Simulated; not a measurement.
# Cl2H5NSi2: a spread of methods and bases

Aim: run Cl2H5NSi2 under a spread of inputs, and see what each costs and gives.

The runs use an electronic-structure code, Gaussian basis; the settings change from run to run.

## 1. The geometry

The structure was relaxed beforehand with PBE0-D4 in a triple-zeta def2 set.

SMILES `N[Si]([SiH3])(Cl)Cl`, 10 atoms, charge 0, spin multiplicity 1.

Atoms are counted from 1 here; the program's logs count them from 0.

Bond lengths: N1–Si2 1.698 Å, N1–H6 1.008 Å, N1–H7 1.008 Å, Si2–Si3 2.331 Å, Si2–Cl4 2.052 Å, Si2–Cl5 2.069 Å, Si3–H8 1.485 Å, Si3–H9 1.488 Å, Si3–H10 1.484 Å. Angles: Si2–N1–H6 120.1°, Si2–N1–H7 120.1°, H6–N1–H7 111.8°, N1–Si2–Si3 112.0°, N1–Si2–Cl4 105.9°, N1–Si2–Cl5 113.9°, Si3–Si2–Cl4 111.4°, Si3–Si2–Cl5 107.0°, Cl4–Si2–Cl5 106.5°, Si2–Si3–H8 110.0°, Si2–Si3–H9 108.7°, Si2–Si3–H10 109.3°, H8–Si3–H9 109.3°, H8–Si3–H10 110.0°, H9–Si3–H10 109.4°.

## 2. wB97X/def2-TZVPD

This run has finite nuclei.

Contents of in.yaml:

```yaml
crystal:
  periodic: [false, false, false]
  atoms:
    - {symbol: N, position_ang: [-1.245469, 1.254507, 0.307806]}
    - {symbol: Si, position_ang: [-0.276170, 0.257267, -0.666867]}
    - {symbol: Si, position_ang: [1.058540, -1.173433, 0.600969]}
    - {symbol: Cl, position_ang: [-1.572904, -0.791956, -1.862841]}
    - {symbol: Cl, position_ang: [0.985046, 1.295503, -1.936888]}
    - {symbol: H, position_ang: [-0.823009, 1.835848, 1.014643]}
    - {symbol: H, position_ang: [-2.080937, 1.673316, -0.070656]}
    - {symbol: H, position_ang: [0.204812, -2.108057, 1.378148]}
    - {symbol: H, position_ang: [1.875965, -0.358002, 1.539850]}
    - {symbol: H, position_ang: [1.957124, -1.936190, -0.301362]}
basis:
  gaussian: {orbitals: def2-TZVPD, nuclear_model: gaussian}
hamiltonian: {xc: {name: wB97X}}
```

Launch:

```console
> dft run in.yaml --threads 4 --pin off --events-out ev --progress --plain --max-ram 10444MiB
```

Output:

```text
Functional definition: wB97X
  name "wB97X"
  cite "Chai & Head-Gordon, J. Chem. Phys. 128, 084106 (2008) doi:10.1063/1.2834918"
  cite "Becke, J. Chem. Phys. 107, 8554 (1997) doi:10.1063/1.475007"
  parameter omega = 0.3/bohr
  parameter cx = 0.157706
  parameter cx1 = 0.726479
  parameter cx2 = 1.04760
  parameter cx3 = -5.70635
  parameter cx4 = 13.2794
  parameter css1 = -4.33879
  parameter css2 = 18.2308
  parameter css3 = -31.7430
  parameter css4 = 17.2901
  parameter cos1 = 2.37031
  parameter cos2 = -11.3995
  parameter cos3 = 6.58405
  parameter cos4 = -3.78132
  # The coefficients of nought are those of the uniform gas.
  exchange = spin_sum(e_x_unif_sr(omega)*poly(b97_u_x, 1 - cx, cx1, cx2, cx3, cx4)) + cx*exact_x_sr(omega)
      + exact_x_lr(omega)
  correlation = spin_sum(e_c_pw_same_spin*poly(b97_u_same, 1, css1, css2, css3, css4))
      + integral(e_c_pw_opposite_spin*poly(b97_u_opposite, 1, cos1, cos2, cos3, cos4))
1580 factors; their error is unknown
468 factors; integrals over basis functions are off by at most 3.8e-5 eV
mean field evaluation 1: about -42372.5756 eV, gradient 4.9e1 eV
mean field evaluation 2: about -42373.1362 eV, gradient 4.6e1 eV
mean field evaluation 4: about -42377.1037 eV, gradient 1.6e0 eV
mean field evaluation 8: about -42377.1100 eV, gradient 1.1e-1 eV
mean field evaluation 16: about -42377.1447 eV, gradient 1.2e-4 eV
mean field -42377.14469013 eV, -1557.3313431020 hartree, gradient 4.3e-5 eV, S^2 0.000000; 0 other end points of the search recorded, 0 dependent functions left out
reference -42377.14463104 eV, -1557.3313409303 hartree; 37, 37 occupied and 223, 223 virtual orbitals, 1580 factors
Total energy: -42377.14463104 eV, -1557.3313409303 hartree
```

Run time: 11 s. Hardware: 4 threads of Arm Neoverse V1, shared host; peak memory 0.89 GiB.

## 3. revPBE/cc-pVTZ

Set apart from the defaults: atoms shaken by 0.08 Å, D3(BJ) dispersion.

Contents of in.yaml:

```yaml
crystal:
  periodic: [false, false, false]
  atoms:
    - {symbol: N, position_ang: [-1.315747, 1.210874, 0.366281]}
    - {symbol: Si, position_ang: [-0.256636, 0.254115, -0.727403]}
    - {symbol: Si, position_ang: [1.097429, -1.213864, 0.588173]}
    - {symbol: Cl, position_ang: [-1.554016, -0.711002, -2.035638]}
    - {symbol: Cl, position_ang: [1.121115, 1.290432, -1.864602]}
    - {symbol: H, position_ang: [-0.898492, 1.865730, 0.989010]}
    - {symbol: H, position_ang: [-2.147403, 1.704003, -0.097611]}
    - {symbol: H, position_ang: [0.156363, -2.067540, 1.515165]}
    - {symbol: H, position_ang: [1.880365, -0.542893, 1.612399]}
    - {symbol: H, position_ang: [1.929949, -1.848220, -0.321082]}
basis:
  gaussian: {orbitals: cc-pVTZ}
hamiltonian: {xc: {name: revPBE}, dispersion: d3bj}
output: {forces: true}
```

Launched as before.

Output, shortened:

```text
Functional definition: revPBE
  name "revPBE"
  cite "Zhang & Yang, Phys. Rev. Lett. 80, 890 (1998) doi:10.1103/PhysRevLett.80.890"
  cite "Perdew, Burke & Ernzerhof, Phys. Rev. Lett. 77, 3865 (1996) doi:10.1103/PhysRevLett.77.3865"
[...]
1571 factors; their error is unknown
[...]
mean field -42369.19478397 eV, -1557.0391894391 hartree, gradient 4.1e-5 eV, S^2 0.000000; 0 other end points of the search recorded, 0 dependent functions left out
[...]
reference -42369.19484251 eV, -1557.0391915904 hartree; 37, 37 occupied and 199, 199 virtual orbitals, 1571 factors
Total energy: -42369.89975522 eV, -1557.0650966547 hartree
Atom 0 at    -1.315747     1.210874     0.366281 Å, force    -1.365784    -0.396087    -2.334926 eV/Å
Atom 1 at    -0.256636     0.254115    -0.727403 Å, force    -0.764622     0.307074     1.683078 eV/Å
Atom 2 at     1.097429    -1.213864     0.588173 Å, force    -2.864769     0.507610     1.639963 eV/Å
Atom 3 at    -1.554016    -0.711002    -2.035638 Å, force     0.036427    -0.013066     0.052646 eV/Å
Atom 4 at     1.121115     1.290432    -1.864602 Å, force     0.277952     0.423474    -0.395579 eV/Å
Atom 5 at    -0.898492     1.865730     0.989010 Å, force     0.685428     0.605328     0.660993 eV/Å
Atom 6 at    -2.147403     1.704003    -0.097611 Å, force     1.453851    -0.942413     0.668315 eV/Å
Atom 7 at     0.156363    -2.067540     1.515165 Å, force     0.590343     0.190421    -0.930916 eV/Å
Atom 8 at     1.880365    -0.542893     1.612399 Å, force     0.582321     0.716944     0.355671 eV/Å
Atom 9 at     1.929949    -1.848220    -0.321082 Å, force     1.368854    -1.399287    -1.399245 eV/Å
Dipole moment:    -0.021806     0.208355     0.264248 e Å
```

Run time: 2.9 s. Hardware: 4 threads of Arm Neoverse V1, shared host.

Largest force 3.340 eV/Å, dipole 1.62 D.

## 4. B2PLYP/pcseg-2

Options: charge +1, multiplicity 2, coordinates scaled by 1.25, high accuracy.

Contents of in.yaml:

```yaml
crystal:
  periodic: [false, false, false]
  atoms:
    - {symbol: N, position_ang: [-1.556836, 1.568133, 0.384757]}
    - {symbol: Si, position_ang: [-0.345213, 0.321584, -0.833584]}
    - {symbol: Si, position_ang: [1.323175, -1.466792, 0.751211]}
    - {symbol: Cl, position_ang: [-1.966130, -0.989945, -2.328551]}
    - {symbol: Cl, position_ang: [1.231308, 1.619379, -2.421110]}
    - {symbol: H, position_ang: [-1.028762, 2.294810, 1.268303]}
    - {symbol: H, position_ang: [-2.601171, 2.091645, -0.088320]}
    - {symbol: H, position_ang: [0.256015, -2.635071, 1.722685]}
    - {symbol: H, position_ang: [2.344957, -0.447503, 1.924812]}
    - {symbol: H, position_ang: [2.446405, -2.420238, -0.376703]}
basis:
  gaussian: {orbitals: pcseg-2}
total_charge: 1
magnetization: {spin_polarized: true, initial_magnetization: 1}
hamiltonian: {xc: {name: B2PLYP}}
accuracy: high
output: {forces: true}
```

The command is unchanged.

Output, shortened:

```text
Functional definition: B2PLYP
  name "B2PLYP"
  cite "Grimme, J. Chem. Phys. 124, 034108 (2006) doi:10.1063/1.2148954"
  cite "Becke, Phys. Rev. A 38, 3098 (1988) doi:10.1103/PhysRevA.38.3098"
  cite "Lee, Yang & Parr, Phys. Rev. B 37, 785 (1988) doi:10.1103/PhysRevB.37.785"
[...]
4077 factors; integrals over basis functions are off by at most 1.1e-7 eV
[...]
mean field -42337.69928778 eV, -1555.8817513025 hartree, gradient 5.6e-8 eV, S^2 0.790819; 4 other end points of the search recorded, 0 dependent functions left out
21 core orbitals not correlated: weight in the atoms' cores, before any rotation towards them, 1.000 or more for the frozen orbitals, at most 0.000 for the correlated occupied ones
reference -42337.69932301 eV, -1555.8817525971 hartree; 16, 15 occupied and 199, 200 virtual orbitals, 4077 factors
second order -26.20121629 eV of doubles, -0.00000000 eV of singles
[...]
Atom 0 at    -1.556836     1.568133     0.384757 Å, force    -0.584242     4.081084    -0.256950 eV/Å
Atom 1 at    -0.345213     0.321584    -0.833584 Å, force     0.258332    -1.072590    -2.026352 eV/Å
Atom 2 at     1.323175    -1.466792     0.751211 Å, force     1.462111    -1.454845     1.435289 eV/Å
Atom 3 at    -1.966130    -0.989945    -2.328551 Å, force     2.059452     2.038752     2.148558 eV/Å
Atom 4 at     1.231308     1.619379    -2.421110 Å, force    -2.291221    -1.385763     2.196416 eV/Å
Atom 5 at    -1.028762     2.294810     1.268303 Å, force    -2.271543    -2.765600    -3.272789 eV/Å
Atom 6 at    -2.601171     2.091645    -0.088320 Å, force     3.840694    -1.980607     2.083796 eV/Å
Atom 7 at     0.256015    -2.635071     1.722685 Å, force     1.635884     2.221682    -1.854271 eV/Å
Atom 8 at     2.344957    -0.447503     1.924812 Å, force    -1.952235    -1.550975    -2.188815 eV/Å
Atom 9 at     2.446405    -2.420238    -0.376703 Å, force    -2.157231     1.868862     1.735120 eV/Å
Dipole moment:    -0.303144     0.552444     1.854216 e Å
```

Wall time 2.2 min (4 threads of Arm Neoverse V1, shared host); peak memory 2 GiB.

Largest force 4.850 eV/Å, ⟨S²⟩ 0.791.

## 5. r2SCANh/def2-SVPD

Options: finite nuclei, D4 dispersion, high accuracy.

Contents of in.yaml:

```yaml
crystal:
  periodic: [false, false, false]
  atoms:
    - {symbol: N, position_ang: [-1.245469, 1.254507, 0.307806]}
    - {symbol: Si, position_ang: [-0.276170, 0.257267, -0.666867]}
    - {symbol: Si, position_ang: [1.058540, -1.173433, 0.600969]}
    - {symbol: Cl, position_ang: [-1.572904, -0.791956, -1.862841]}
    - {symbol: Cl, position_ang: [0.985046, 1.295503, -1.936888]}
    - {symbol: H, position_ang: [-0.823009, 1.835848, 1.014643]}
    - {symbol: H, position_ang: [-2.080937, 1.673316, -0.070656]}
    - {symbol: H, position_ang: [0.204812, -2.108057, 1.378148]}
    - {symbol: H, position_ang: [1.875965, -0.358002, 1.539850]}
    - {symbol: H, position_ang: [1.957124, -1.936190, -0.301362]}
basis:
  gaussian: {orbitals: def2-SVPD, nuclear_model: gaussian}
hamiltonian: {xc: {name: r2SCANh}, dispersion: d4}
accuracy: high
```

Launched as before.

Output, shortened:

```text
Functional definition: r2SCANh
  name "r2SCANh"
  cite "Bursch, Neugebauer, Ehlert & Grimme, J. Chem. Phys. 156, 134105 (2022) doi:10.1063/5.0086040"
  cite "Furness, Kaplan, Ning, Perdew & Sun, J. Phys. Chem. Lett. 11, 8208 (2020) doi:10.1021/acs.jpclett.0c02405"
  cite "Furness, Kaplan, Ning, Perdew & Sun, J. Phys. Chem. Lett. 11, 9248 (2020) doi:10.1021/acs.jpclett.0c03077"
  parent r2scan
[...]
3148 factors; integrals over basis functions are off by at most 3.6e-9 eV
[...]
mean field -42358.31749049 eV, -1556.6394562767 hartree, gradient 3.7e-8 eV, S^2 0.000000; 0 other end points of the search recorded, 0 dependent functions left out
reference -42358.31749157 eV, -1556.6394563165 hartree; 37, 37 occupied and 125, 125 virtual orbitals, 3148 factors
Total energy: -42358.40223991 eV, -1556.6425707604 hartree
```

It took 16 s on 4 threads of Arm Neoverse V1, shared host; peak memory 0.99 GiB.

## 6. PBE/def2-SVPD

Set apart from the defaults: atoms shaken by 0.03 Å, D3(BJ) dispersion.

Contents of in.yaml:

```yaml
crystal:
  periodic: [false, false, false]
  atoms:
    - {symbol: N, position_ang: [-1.214098, 1.280991, 0.286909]}
    - {symbol: Si, position_ang: [-0.270335, 0.265379, -0.691180]}
    - {symbol: Si, position_ang: [1.049692, -1.234208, 0.554195]}
    - {symbol: Cl, position_ang: [-1.618999, -0.768780, -1.882466]}
    - {symbol: Cl, position_ang: [0.961980, 1.336889, -1.965464]}
    - {symbol: H, position_ang: [-0.837817, 1.830286, 1.058562]}
    - {symbol: H, position_ang: [-2.096646, 1.645239, -0.091614]}
    - {symbol: H, position_ang: [0.172853, -2.108388, 1.422561]}
    - {symbol: H, position_ang: [1.889763, -0.334471, 1.528587]}
    - {symbol: H, position_ang: [1.947093, -1.927573, -0.279052]}
basis:
  gaussian: {orbitals: def2-SVPD}
hamiltonian: {xc: {name: PBE}, dispersion: d3bj}
output: {forces: true}
```

Launched as before.

Output, shortened:

```text
Functional definition: PBE
  name "PBE"
  cite "Perdew, Burke & Ernzerhof, Phys. Rev. Lett. 77, 3865 (1996) doi:10.1103/PhysRevLett.77.3865"
  parent pbe
[...]
1503 factors; their error is unknown
[...]
mean field -42341.77552233 eV, -1556.0315501593 hartree, gradient 1.2e-5 eV, S^2 0.000000; 0 other end points of the search recorded, 0 dependent functions left out
[...]
reference -42341.77557657 eV, -1556.0315521525 hartree; 37, 37 occupied and 125, 125 virtual orbitals, 1503 factors
Total energy: -42342.08405573 eV, -1556.0428885528 hartree
Atom 0 at    -1.214098     1.280991     0.286909 Å, force    -0.774351     0.413032     0.303991 eV/Å
Atom 1 at    -0.270335     0.265379    -0.691180 Å, force     0.355171    -0.683311     0.241548 eV/Å
Atom 2 at     1.049692    -1.234208     0.554195 Å, force    -0.799138     1.750189     1.862857 eV/Å
Atom 3 at    -1.618999    -0.768780    -1.882466 Å, force    -0.233146    -0.154200    -0.244625 eV/Å
Atom 4 at     0.961980     1.336889    -1.965464 Å, force     0.448772     0.249562    -0.446103 eV/Å
Atom 5 at    -0.837817     1.830286     1.058562 Å, force    -0.022420     0.019265    -0.049159 eV/Å
Atom 6 at    -2.096646     1.645239    -0.091614 Å, force     0.226257     0.005540     0.240805 eV/Å
Atom 7 at     0.172853    -2.108388     1.422561 Å, force     0.119027    -0.002650    -0.229577 eV/Å
Atom 8 at     1.889763    -0.334471     1.528587 Å, force    -0.462339    -0.514798    -0.553806 eV/Å
Atom 9 at     1.947093    -1.927573    -0.279052 Å, force     1.142167    -1.082629    -1.125931 eV/Å
Dipole moment:    -0.081933     0.140511     0.425801 e Å
```

Wall time 2.2 s (4 threads of Arm Neoverse V1, shared host).

Largest force 2.678 eV/Å, dipole 2.19 D.

(Part 1 of 2 ends here.)
